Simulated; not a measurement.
The system is Mn2FeSe3.

```xyz
6
Lattice="3.5257 0.0000 0.0000 -1.7629 3.0534 0.0000 0.0000 0.0000 8.5645" Properties=species:S:1:pos:R:3 pbc="T T T"
Se    0.0000    0.0000    4.2823
Se    1.7629    1.0178    7.1891
Se    0.0000    2.0356    1.3754
Fe    0.0000    0.0000    0.0000
Mn    1.7629    1.0178    2.8538
Mn    0.0000    2.0356    5.7107
```

The cell comes from a database or a generator and needn't be the stable form of this composition.

Base run:

| Item | Value |
| --- | --- |
| Program | unnamed code |
| Functional | PBE |
| Potentials or basis | built-in PAW |
| Cutoff | 420 eV (not typed: the program's choice for these potentials) |
| k mesh | 7 × 7 × 3 |
| Occupations | fermi-dirac, width 0.05 eV |
| Spin | collinear spin, ferromagnetic start |
| Starting moments | [0.0, 0.0, 0.0, 4.5, 6.0, 6.0] μB |
| Fixed moment | 16.5 μB |

Its results: pressure 44.3 GPa; site moments Se +0.38, +0.49; Fe +3.95; Mn +4.33 μB; largest force 0.261 eV/Å.

Problem. The run is repeated on the same cell with these changes: fixed moment from 16.5 μB to 22 μB; moments at the start from [0.0, 0.0, 0.0, 4.5, 6.0, 6.0] to [0.0, 0.0, 0.0, 6.0, 8.0, 8.0]. What comes out?

Solution. Pressure 77.5 GPa; site moments Se +1.14, +0.98; Fe +4.37; Mn +4.73 μB; largest force 0.815 eV/Å.

Caveats: the pressure on the cell as given is tens of GPa; the total moment is fixed, so each spin has its own Fermi level; only a ferromagnetic start was run, and an antiferromagnetic order may lie lower in energy; the thresholds are loose for stress.

Timing: of two timed runs behind this (PBE single point; inputs of 6 atoms), the shorter took 8.8 s of wall time and the longer 9.9 s, on 2 threads of Arm Neoverse V2. Launch command: `dft run input.yaml --threads 2 --pin off --max-ram 5632MiB --backend cpu --events-out ev --progress --plain --runs-dir out`. The hosts were shared with other jobs. The program was a development build.
